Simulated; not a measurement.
# Sb2O3 (Senarmontite): further runs on the relaxed cell, part 4 of 4

Aim: for Sb2O3 (Senarmontite), relax it again with other functionals.

DFT PBE+D3(BJ), scalar-relativistic, plane waves, PAW. The steps go on from the part before. Steps at another level of theory say so in their titles or inputs.

**5. Relaxing with r2SCAN**

The input, input.yaml:

```yaml
crystal:
  lattice:
    - [0.0, 5.5590686622, 5.5590686622]
    - [5.5590686622, 0.0, 5.5590686622]
    - [5.5590686622, 5.5590686622, 0.0]
  atoms:
    - { symbol: Sb, position: [0.883181011, 0.883181011, 0.883181011] }
    - { symbol: Sb, position: [0.8995430331, 0.366818989, 0.366818989] }
    - { symbol: Sb, position: [0.883181011, 0.883181011, 0.3504569669] }
    - { symbol: Sb, position: [0.366818989, 0.8995430331, 0.366818989] }
    - { symbol: Sb, position: [0.3504569669, 0.883181011, 0.883181011] }
    - { symbol: Sb, position: [0.366818989, 0.366818989, 0.366818989] }
    - { symbol: Sb, position: [0.883181011, 0.3504569669, 0.883181011] }
    - { symbol: Sb, position: [0.366818989, 0.366818989, 0.8995430331] }
    - { symbol: O, position: [0.8093298268, 0.1906701732, 0.1906701732] }
    - { symbol: O, position: [0.4406701732, 0.0593298268, 0.4406701732] }
    - { symbol: O, position: [0.1906701732, 0.8093298268, 0.8093298268] }
    - { symbol: O, position: [0.0593298268, 0.4406701732, 0.0593298268] }
    - { symbol: O, position: [0.1906701732, 0.8093298268, 0.1906701732] }
    - { symbol: O, position: [0.4406701732, 0.4406701732, 0.0593298268] }
    - { symbol: O, position: [0.8093298268, 0.1906701732, 0.8093298268] }
    - { symbol: O, position: [0.0593298268, 0.0593298268, 0.4406701732] }
    - { symbol: O, position: [0.4406701732, 0.0593298268, 0.0593298268] }
    - { symbol: O, position: [0.1906701732, 0.1906701732, 0.8093298268] }
    - { symbol: O, position: [0.0593298268, 0.4406701732, 0.4406701732] }
    - { symbol: O, position: [0.8093298268, 0.8093298268, 0.1906701732] }
basis:
  ecutwfc: 500
kpoints:
  mp_grid: { grid: [4, 4, 4] }
hamiltonian:
  xc: r2scan
scf:
  occupations: { method: gaussian, width: 0.02 }
output:
  forces: true
  stress: true
  eigenvalues: true
relax:
  adjacent_minimum: "off"
  f_tol: 0.005
  max_steps: 50
  cell: { stress_tol: 0.05 }
```

Launch:

```sh
> dft run input.yaml --threads 8 --pin off --max-ram 22528MiB --backend cpu --events-out ev --progress --plain --runs-dir out
```

The program printed:

```text
Warning: RAYON_NUM_THREADS=8 ignored (pool sized by the plan → 8); use --threads N
Engine: dft, aarch64-unknown-linux-gnu
Pseudopotentials: kind: paw
Pseudopotential: Sb, paw, valence charge 15, recommended cutoff 500 eV (meta_gga), Sb.paw
Pseudopotential: O, paw, valence charge 6, recommended cutoff 500 eV (meta_gga), O.paw
Functional definition: r2SCAN
  parameter k0 = 0.174
  parameter k1 = 0.065
  parameter a1 = 4.9479
  exchange = r2scan_x(k0 = k0, k1 = k1, a1 = a1)
  correlation = r2scan_c
Crystal: 20 atoms, lattice volume = 343.587 Å³
Basis set: ecut = 500 eV, 8657 PW (Γ), exchange–correlation on 240×240×240 points (64 copies of the dense FFT grid, shifted against one another)
Bands: 116, of which v1, the nominal top of the filled ones, is band 96 counted from 1 (95 counted from 0)
Symmetry: 48 space group operations
Space group: Fd-3m (ITA 227), of the structure as read, at distance tolerance 7.0e-5 Å
k-points: 8 of 64
Non-local potential: Sb, projectors of the file, l = 0: 2, l = 1: 2, l = 2: 2, l = 3: 2
Non-local potential: O, projectors of the file, l = 0: 2, l = 1: 2, l = 2: 1
PAW form: soft (Blöchl's): semilocal exchange-correlation on the pseudo side does not see the compensation charge
PAW frozen core: Sb, regenerated for the run's functional (the file was generated under x = pbe(κ = 0.804, μ = 0.2195149727645171), c = pbe(β = 0.06672455060314922))
PAW frozen core: O, regenerated for the run's functional (the file was generated under x = pbe(κ = 0.804, μ = 0.2195149727645171), c = pbe(β = 0.06672455060314922))
PAW one-centre angular grid: Sb, 590 points (default); XC on 160 Gauss nodes
PAW one-centre angular grid: O, 302 points (default); XC on 160 Gauss nodes
Initial density: superposition of atomic densities (neutral atoms: chi_scale 0, normalization atom), corrected by the library's trained network
Initial wavefunctions: pseudopotential atomic-orbital guess
Functional: x = r2scan, c = r2scan; τ floored in thin density (d = 2e-4 eV/Å³)
SCF iter   1: F=—  HF=-58812.376657 eV  |F-HF|=—  |Δ(HF+E_count)|=         —  Δρ=8.76e-3  dr2=2.70e-1  dr2_τ=7.61e-1  ethr=1.77e-3  ⟨swp⟩=5.9  Hψ=3617  notcnv=0  defer=7
preconditioner: auto → Resta (q_TF=auto, 2.476 Å⁻¹)  ε∞=2.6  [insulator: Δε(μ)=3.399 eV  Ē_g=21.819 eV  σ=0.020 eV  W_gap=1.00  n_scr=88 (ndim 8)  ℏωp=27.8 eV  f_vac=0.093  D(μ)=0.00/eV (n_scr^D=0)  ε∞_Penn≈2.6]
SCF iter   2: F=—  HF=-58812.690794 eV  |F-HF|=—  |Δ(HF+E_count)|=   3.14e-1  Δρ=4.87e-3  dr2=5.22e-2  dr2_τ=3.98e-3  ethr=1.41e-4  ⟨swp⟩=2.1  Hψ=1564  notcnv=0  defer=111
SCF iter   3: F=—  HF=-58812.691979 eV  |F-HF|=—  |Δ(HF+E_count)|=   1.19e-3  Δρ=1.14e-3  dr2=3.53e-3  dr2_τ=4.17e-4  ethr=2.72e-5  ⟨swp⟩=2.1  Hψ=1206  notcnv=0  defer=111
SCF iter   4: F=—  HF=-58812.692140 eV  |F-HF|=—  |Δ(HF+E_count)|=   1.61e-4  Δρ=3.44e-4  dr2=3.24e-4  dr2_τ=4.89e-5  ethr=1.84e-6  ⟨swp⟩=2.0  Hψ=1263  notcnv=0  defer=111
SCF iter   5: F=—  HF=-58812.692150 eV  |F-HF|=—  |Δ(HF+E_count)|=   9.93e-6  Δρ=9.80e-5  dr2=3.00e-5  dr2_τ=2.68e-6  ethr=1.69e-7  ⟨swp⟩=2.0  Hψ=1254  notcnv=0  defer=111
SCF iter   6: F=—  HF=-58812.692495 eV  |F-HF|=—  |Δ(HF+E_count)|=   3.45e-4  Δρ=2.47e-5  dr2=3.23e-6  dr2_τ=9.54e-8  ethr=1.56e-8  ⟨swp⟩=2.0  Hψ=1185  notcnv=0  defer=111
SCF iter   7: F=—  HF=-58812.692498 eV  |F-HF|=—  |Δ(HF+E_count)|=   2.73e-6  Δρ=5.48e-6  dr2=1.41e-7  dr2_τ=3.40e-9  ethr=1.68e-9  ⟨swp⟩=2.0  Hψ=1169  notcnv=0  defer=111
SCF iter   8: F=-58812.692498 eV  HF=-58812.692498 eV  |F-HF|=1.67e-9  |Δ(HF+E_count)|=   1.43e-7  Δρ=1.07e-6  dr2=3.48e-9  dr2_τ=1.86e-10  ethr=5.21e-11  ⟨swp⟩=10.2  Hψ=4534  notcnv=0
SCF 1 converged in 8 iterations: F = -58812.692498 eV  dr2 = 3.48e-9
relax step   1: F+E_penalty+E_count = -58812.69249818 eV  Δ(F+E_penalty+E_count) = +0.000e0 eV  max|allowed force component| = 4.357e-1 eV/Å  Δτ_max = 0.0000 Å  P = -2.329 GPa  Ω = 343.587 Å³  (8 SCF iters, dr2 threshold 1.00e-7 eV, accepted)
[... 14 lines left out ...]
relax step   2: F+E_penalty+E_count = -58812.88215336 eV  Δ(F+E_penalty+E_count) = -1.897e-1 eV  max|allowed force component| = 2.198e-1 eV/Å  Δτ_max = 0.0631 Å  P = -1.285 GPa  Ω = 359.177 Å³  energy of the carried Pulay correction = -4.468e-3 eV  (7 SCF iters, dr2 threshold 2.00e-6 eV, accepted)
[... 10 lines left out ...]
relax step   3: F+E_penalty+E_count = -58812.88600674 eV  Δ(F+E_penalty+E_count) = -3.853e-3 eV  max|allowed force component| = 2.113e-1 eV/Å  Δτ_max = 0.0220 Å  P = +1.293 GPa  Ω = 357.977 Å³  energy of the carried Pulay correction = -4.132e-3 eV  (6 SCF iters, dr2 threshold 2.00e-6 eV, accepted)
[... 11 lines left out ...]
relax step   4: F+E_penalty+E_count = -58812.90402632 eV  Δ(F+E_penalty+E_count) = -1.802e-2 eV  max|allowed force component| = 3.769e-3 eV/Å  Δτ_max = 0.0064 Å  P = -0.015 GPa  Ω = 360.408 Å³  energy of the carried Pulay correction = -4.813e-3 eV  (6 SCF iters, dr2 threshold 2.00e-6 eV, accepted)
[... 10 lines left out ...]
relax step   5: F+E_penalty+E_count = -58812.90895325 eV  Δ(F+E_penalty+E_count) = -4.927e-3 eV  max|allowed force component| = 4.161e-3 eV/Å  Δτ_max = 0.0000 Å  P = -0.017 GPa  Ω = 360.408 Å³  stress off target by 1.68e-2 GPa  SCF on the basis re-selected at this cell (its energy is not comparable with the rows above)  (6 SCF iters)
basis re-selected at this cell: Δ(F+E_penalty+E_count) = -4.927e-3 eV, ΔP = -0.002 GPa vs the last step (what re-selecting the basis moved, of the pressure what is left beyond the Pulay correction that the steps carried, after the strain that the cell walked since its last selection, with what the two solves' SCF thresholds leave and, on support functions, any second-order correction that the steps lacked; it is no measure of the basis error at this ecutwfc). This SCF's stress stands 1.68e-2 GPa from its target on what of the cell is left free (relax.cell.stress_tol is 5.00e-2 GPa) and its largest allowed force component is 4.16e-3 eV/Å (relax.f_tol is 5.00e-3 eV/Å): within both
SCF converged after 6 iterations
Free energy (F): -58812.908953 eV
Harris-Foulkes:  -58812.908953 eV  (|F-HF|=7.28e-12)
Internal energy: -58812.908953 eV  (E = F + TS)
E sigma→0 (E₀):  -58812.908953 eV
Fermi energy:    7.642565 eV
--- Per-component energies (eV) ---
  E_band       = -1883.278926
  E_kinetic    = 3768.649783
  E_local      = -20872.645688  (includes V_loc(G=0)·N_el)
  E_nonlocal   = 3491.227114
  E_hartree    = 9097.364955
  E_xc         = -1894.870024
  E_vxc        = -2082.675674  (∫ρ·V_xc dr)
  E_paw        = -38749.501929  (= ΣΔE_a)
  E_vpaw       = -4518.954134  (= ΣTr[D̂ρ^β])
  E_aug_tail   = 0.012014  (compensation charges beyond the density's cutoff)
  E_vtau       = 136.378129  (kinetic-family band-sum trace: ∫τ·v_τ [+ j·A + Jᵃ·Aᵃ] dr)
  E_ewald      = -13656.810183
  E_core_change = 3.665005  (= ΣΔE_core)
  E_smearing   = -0.000000  (= −TS)
  E_closure    = 0.000000  (closes the sum)
  Σ components = -58812.908953   (vs F -58812.908953, Δ=0.00e0)
--- Forces (eV/Å), atoms counted from 1 ---
  atom   1  Sb     0.00416105     0.00416105     0.00416105
  atom   2  Sb    -0.00416105     0.00416105     0.00416105
  atom   3  Sb    -0.00416105    -0.00416105     0.00416105
  atom   4  Sb     0.00416105    -0.00416105     0.00416105
  atom   5  Sb     0.00416105    -0.00416105    -0.00416105
  atom   6  Sb    -0.00416105    -0.00416105    -0.00416105
  atom   7  Sb    -0.00416105     0.00416105    -0.00416105
  atom   8  Sb     0.00416105     0.00416105    -0.00416105
  atom   9  O     -0.00100140     0.00000000     0.00000000
  atom  10  O     -0.00000000    -0.00100140    -0.00000000
  atom  11  O      0.00100140     0.00000000     0.00000000
  atom  12  O     -0.00000000     0.00100140    -0.00000000
  atom  13  O      0.00000000    -0.00100140     0.00000000
  atom  14  O     -0.00000000    -0.00000000    -0.00100140
  atom  15  O      0.00000000     0.00100140     0.00000000
  atom  16  O     -0.00000000    -0.00000000     0.00100140
  atom  17  O      0.00100140    -0.00000000    -0.00000000
  atom  18  O      0.00000000     0.00000000    -0.00100140
  atom  19  O     -0.00100140    -0.00000000     0.00000000
  atom  20  O      0.00000000    -0.00000000     0.00100140
  max |Σ_I F_I| component: 2.32e-17 eV/Å
--- Stress (GPa, compression-positive) ---
       -0.016768      -0.000000      -0.000000
       -0.000000      -0.016768      -0.000000
       -0.000000      -0.000000      -0.016768
  P = ⅓ Tr σ = -0.0168 GPa (-0.168 kbar)
--- Band table (eV; the first three rows and the last of 8) ---
  k-point 0: bands = ["-22.8777", "-22.8777", "-22.8507", "-22.8507", "-22.8370", "-22.8370", "-22.8370", "-22.8249", "-22.8249", "-22.8249", "-22.7705", "-22.7705", "-22.7705", "-22.7602", "-22.7602", "-22.7602", "-22.6644", "-22.6644", "-22.6644", "-22.6589", "-22.6589", "-22.6589", "-22.6565", "-22.6565", "-22.6560", "-22.6560", "-22.6290", "-22.6290", "-22.6290", "-22.6271", "-22.6271", "-22.6271", "-22.5902", "-22.5802", "-22.5689", "-22.5689", "-22.5689", "-22.5656", "-22.5656", "-22.5656", "-13.8496", "-13.2213", "-12.4919", "-12.4919", "-12.4919", "-12.4807", "-12.4807", "-12.4807", "-12.0952", "-12.0952", "-11.6692", "-11.6692", "-2.8198", "-2.8198", "-2.8198", "-2.2705", "-2.2705", "-2.2705", "-0.1309", "0.8055", "0.8949", "0.8949", "0.8949", "1.4428", "1.6052", "1.6052", "1.6052", "2.3754", "2.3754", "2.3754", "2.6290", "2.6290", "2.6290", "3.3460", "3.9345", "3.9345", "3.9345", "4.0542", "4.0542", "4.0961", "4.0961", "4.1177", "4.1177", "4.1177", "4.8179", "4.8179", "4.8179", "5.2012", "5.2012", "5.2012", "5.5296", "5.5296", "5.5296", "5.5946", "5.5946", "5.5946", "9.4794", "9.4794", "9.4794", "9.8929", "9.8929", "11.1745", "11.4352", "11.7716", "11.7716", "12.0887", "12.0887", "12.0887", "13.7774", "13.7774", "13.7774", "14.0119", "14.0119", "14.0119", "14.4926", "14.4993"]
[... 3 lines left out ...]
--- Relaxed structure (4 steps of the walk, 4 accepted, 1 SCFs on fresh bases) ---
  F+E_penalty+E_count = -58812.90895325 eV   max|allowed force component| = 4.161e-3 eV/Å   (the final SCF, on the basis selected at the relaxed cell)
  cell:  # Å, volume = 360.4076 Å³
    - [-1.3757504488818092e-33, 5.6483464199498155, 5.6483464199498155]
    - [5.6483464199498155, -2.281771288481056e-33, 5.6483464199498155]
    - [5.6483464199498155, 5.6483464199498155, -1.5684192038756735e-33]
  atoms:
    - { symbol: Sb, position: [0.8865200000953102, 0.8865200000953102, 0.8865200000953102] }
    - { symbol: Sb, position: [0.9095600002859303, 0.36347999990469, 0.36347999990469004] }
    - { symbol: Sb, position: [0.8865200000953102, 0.8865200000953102, 0.3404399997140697] }
    - { symbol: Sb, position: [0.36347999990469, 0.9095600002859303, 0.36347999990469004] }
    - { symbol: Sb, position: [0.3404399997140697, 0.8865200000953102, 0.8865200000953101] }
    - { symbol: Sb, position: [0.36347999990469, 0.36347999990469, 0.36347999990469] }
    - { symbol: Sb, position: [0.8865200000953102, 0.3404399997140697, 0.8865200000953101] }
    - { symbol: Sb, position: [0.36347999990469, 0.36347999990469, 0.9095600002859303] }
    - { symbol: O, position: [0.8156953692630186, 0.18430463073698145, 0.18430463073698145] }
    - { symbol: O, position: [0.4343046307369814, 0.06569536926301861, 0.43430463073698133] }
    - { symbol: O, position: [0.18430463073698133, 0.8156953692630187, 0.8156953692630187] }
    - { symbol: O, position: [0.06569536926301858, 0.43430463073698145, 0.06569536926301855] }
    - { symbol: O, position: [0.18430463073698145, 0.8156953692630186, 0.18430463073698145] }
    - { symbol: O, position: [0.4343046307369814, 0.4343046307369814, 0.06569536926301861] }
    - { symbol: O, position: [0.8156953692630187, 0.18430463073698133, 0.8156953692630187] }
    - { symbol: O, position: [0.06569536926301858, 0.06569536926301858, 0.43430463073698145] }
    - { symbol: O, position: [0.43430463073698145, 0.06569536926301858, 0.06569536926301855] }
    - { symbol: O, position: [0.18430463073698142, 0.18430463073698142, 0.8156953692630186] }
    - { symbol: O, position: [0.06569536926301861, 0.4343046307369814, 0.43430463073698133] }
    - { symbol: O, position: [0.8156953692630187, 0.8156953692630187, 0.18430463073698133] }
```

Wall time 34 s (8 threads of Arm Neoverse V1, shared host); peak memory 2.8 GiB.

Relaxation path:

| step | energy from step 1 (eV/cell) | largest force component (eV/Å) | pressure (GPa) | volume (Å³) |
| --- | --- | --- | --- | --- |
| 1 | 0.0000 | 0.4357 | -2.33 | 343.59 |
| 2 | -0.1897 | 0.2198 | -1.29 | 359.18 |
| 3 | -0.1935 | 0.2114 | 1.29 | 357.98 |
| 4 | -0.2115 | 0.0038 | -0.01 | 360.41 |
| 5 | -0.2165 | 0.0042 | -0.02 | 360.41 |

Step 1 is the start. Step 5 repeats the geometry before it on a plane-wave basis chosen anew for that cell, so its energy need not be comparable with the rows above.

|  | before | after | change |
| --- | --- | --- | --- |
| a (Å) | 7.862 | 7.988 | +1.6 % |
| b (Å) | 7.862 | 7.988 | +1.6 % |
| c (Å) | 7.862 | 7.988 | +1.6 % |
| volume (Å³/atom) | 17.18 | 18.02 | +4.9 % |
| shortest distance (Å) | 2.012 | 1.982 | -1.5 % |
| space group (0.01 Å) | Fd-3m | Fd-3m | same |

The run keeps the 48 symmetry operations of the start, so it could not have lowered the symmetry.

**6. Relaxed cells side by side**

Lengths are those of the vectors of the cell that was run.

```
functional  a (Å)  b (Å)  c (Å)  volume (Å³/atom)  against the listed cell  gap on the mesh (eV)
PBE+D3(BJ)  7.862  7.862  7.862             17.18                   -0.9 %                  3.07
    PBEsol  7.823  7.823  7.823             16.93                   -2.4 %                  2.97
       PBE  8.178  8.178  8.178             19.34                  +11.5 %                  3.45
       LDA  7.663  7.663  7.663             15.91                   -8.2 %                  2.76
    r2SCAN  7.988  7.988  7.988             18.02                   +3.9 %                  3.67
```

**7. Conclusions**

What follows sums up all 4 parts.

The volumes rise in the order LDA, PBEsol, PBE+D3(BJ), r2SCAN, PBE, over 21.5 %. PBE+D3(BJ) comes nearest to the reported cell (-0.9 %), which holds thermal expansion that these runs lack. These runs have no spin-orbit coupling; with Sb it would split and shift bands.
